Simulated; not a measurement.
# Mo3As: from a guess to a relaxed structure

Aim: relax a trial structure of Mo3As and see where it ends.

Method: DFT PBE, scalar-relativistic, plane waves, PAW.

## (1) The system as given

It takes space group P6_3/mmc (No. 194, hexagonal). The conventional cell has a = 5.870 Å, b = 5.870 Å, c = 4.678 Å, α = 90.00°, β = 90.00°, γ = 120.00°. Around Mo (site symmetry mm2) lie 8 Mo at 2.86 to 3.01 Å and 4 As at 2.91 to 2.94 Å. As (site symmetry -6m2) is surrounded by 12 Mo at 2.91 to 2.94 Å.

Coordinates:

```cif
data_structure
_symmetry_space_group_name_H-M 'P 1'
_symmetry_Int_Tables_number 1
_cell_length_a 5.8701
_cell_length_b 5.8701
_cell_length_c 4.6778
_cell_angle_alpha 90.000
_cell_angle_beta 90.000
_cell_angle_gamma 120.000
_cell_volume 139.59
loop_
_atom_site_label
_atom_site_type_symbol
_atom_site_fract_x
_atom_site_fract_y
_atom_site_fract_z
_atom_site_occupancy
Mo1 Mo 0.32515 0.16258 0.75000 1
Mo2 Mo 0.83742 0.16258 0.75000 1
Mo3 Mo 0.83742 0.67485 0.75000 1
Mo4 Mo 0.67485 0.83742 0.25000 1
Mo5 Mo 0.16258 0.83742 0.25000 1
Mo6 Mo 0.16258 0.32515 0.25000 1
As1 As 0.66667 0.33333 0.25000 1
As2 As 0.33333 0.66667 0.75000 1
```

The cell is invented: species swapped into a database cell of Fe3Re (P6_3/mmc, No. 194), with Mo on the Fe sites and As on the Re sites. Lengths come from tabulated atomic sizes and are only a guess.

## (2) Probe: one point on a coarse mesh

File input.yaml:

```yaml
crystal:
  lattice:
    - [5.87012068, 0.0, 0.0]
    - [-2.93506034, 5.08367363, 0.0]
    - [0.0, 0.0, 4.67777176]
  atoms:
    - { symbol: Mo, position: [0.32515001, 0.16257501, 0.75] }
    - { symbol: Mo, position: [0.83742499, 0.16257501, 0.75] }
    - { symbol: Mo, position: [0.83742499, 0.67484999, 0.75] }
    - { symbol: Mo, position: [0.67484999, 0.83742499, 0.25] }
    - { symbol: Mo, position: [0.16257501, 0.83742499, 0.25] }
    - { symbol: Mo, position: [0.16257501, 0.32515001, 0.25] }
    - { symbol: As, position: [0.66666667, 0.33333333, 0.25] }
    - { symbol: As, position: [0.33333333, 0.66666667, 0.75] }
basis:
  ecutwfc: 420
kpoints:
  mp_grid: { grid: [3, 3, 4] }
hamiltonian:
  xc: pbe
scf:
  occupations: { method: gaussian, width: 0.1 }
  lower_state_search: "off"
output:
  forces: true
  stress: true
  eigenvalues: true
```

Started as:

```
> dft run input.yaml --threads 1 --pin off --max-ram 2560MiB --backend cpu --events-out ev --progress --plain --runs-dir out
```

Log, cut to the lines that bear on the results:

```text
Warning: RAYON_NUM_THREADS=1 ignored (pool sized by the plan → 1); use --threads N
[...]
Pseudopotentials: kind: paw
Pseudopotential: Mo, paw, valence charge 14, recommended cutoff 420 eV (normal), Mo.paw
Pseudopotential: As, paw, valence charge 15, recommended cutoff 420 eV (normal), As.paw
Functional definition: PBE
[...]
Crystal: 8 atoms, lattice volume = 139.593 Å³
Basis set: ecut = 420 eV, 2739 PW (Γ), exchange–correlation on 80×80×64 points (8 copies of the dense FFT grid, shifted against one another)
Bands: 69, of which v1, the nominal top of the filled ones, is band 57 counted from 1 (56 counted from 0)
Symmetry: 24 space group operations
Space group: P63/mmc (ITA 194), of the structure as read, at distance tolerance 5.2e-5 Å
[...]
Entropy (-TS):   -0.044804 eV (-5.600 meV/atom)
Fermi energy:    17.713823 eV
[...]
--- Forces (eV/Å), atoms counted from 1 ---
  atom   1  Mo    -0.41203123    -0.23788634     0.00000000
  atom   2  Mo     0.41203123    -0.23788634     0.00000000
  atom   3  Mo     0.00000000     0.47577269    -0.00000000
  atom   4  Mo     0.41203123     0.23788634    -0.00000000
  atom   5  Mo    -0.41203123     0.23788634    -0.00000000
  atom   6  Mo     0.00000000    -0.47577269     0.00000000
  atom   7  As    -0.00000000     0.00000000     0.00000000
  atom   8  As     0.00000000    -0.00000000    -0.00000000
[...]
--- Stress (GPa, compression-positive) ---
      -21.291973       0.000000       0.000000
       -0.000000     -21.291973      -0.000000
        0.000000      -0.000000     -16.531334
  P = ⅓ Tr σ = -19.7051 GPa (-197.051 kbar)
--- Band table (eV; the first three rows and the last of 9) ---
[...]
```

It took 5.2 s on 1 thread of Arm Neoverse V1, shared host; peak memory 0.41 GiB.

From the probe: pressure -19.7 GPa, largest force 0.48 eV/Å, gap on this mesh none (metal). A guess like this is first relaxed loosely on the coarse mesh.

(Continued in part 2 of 4.)
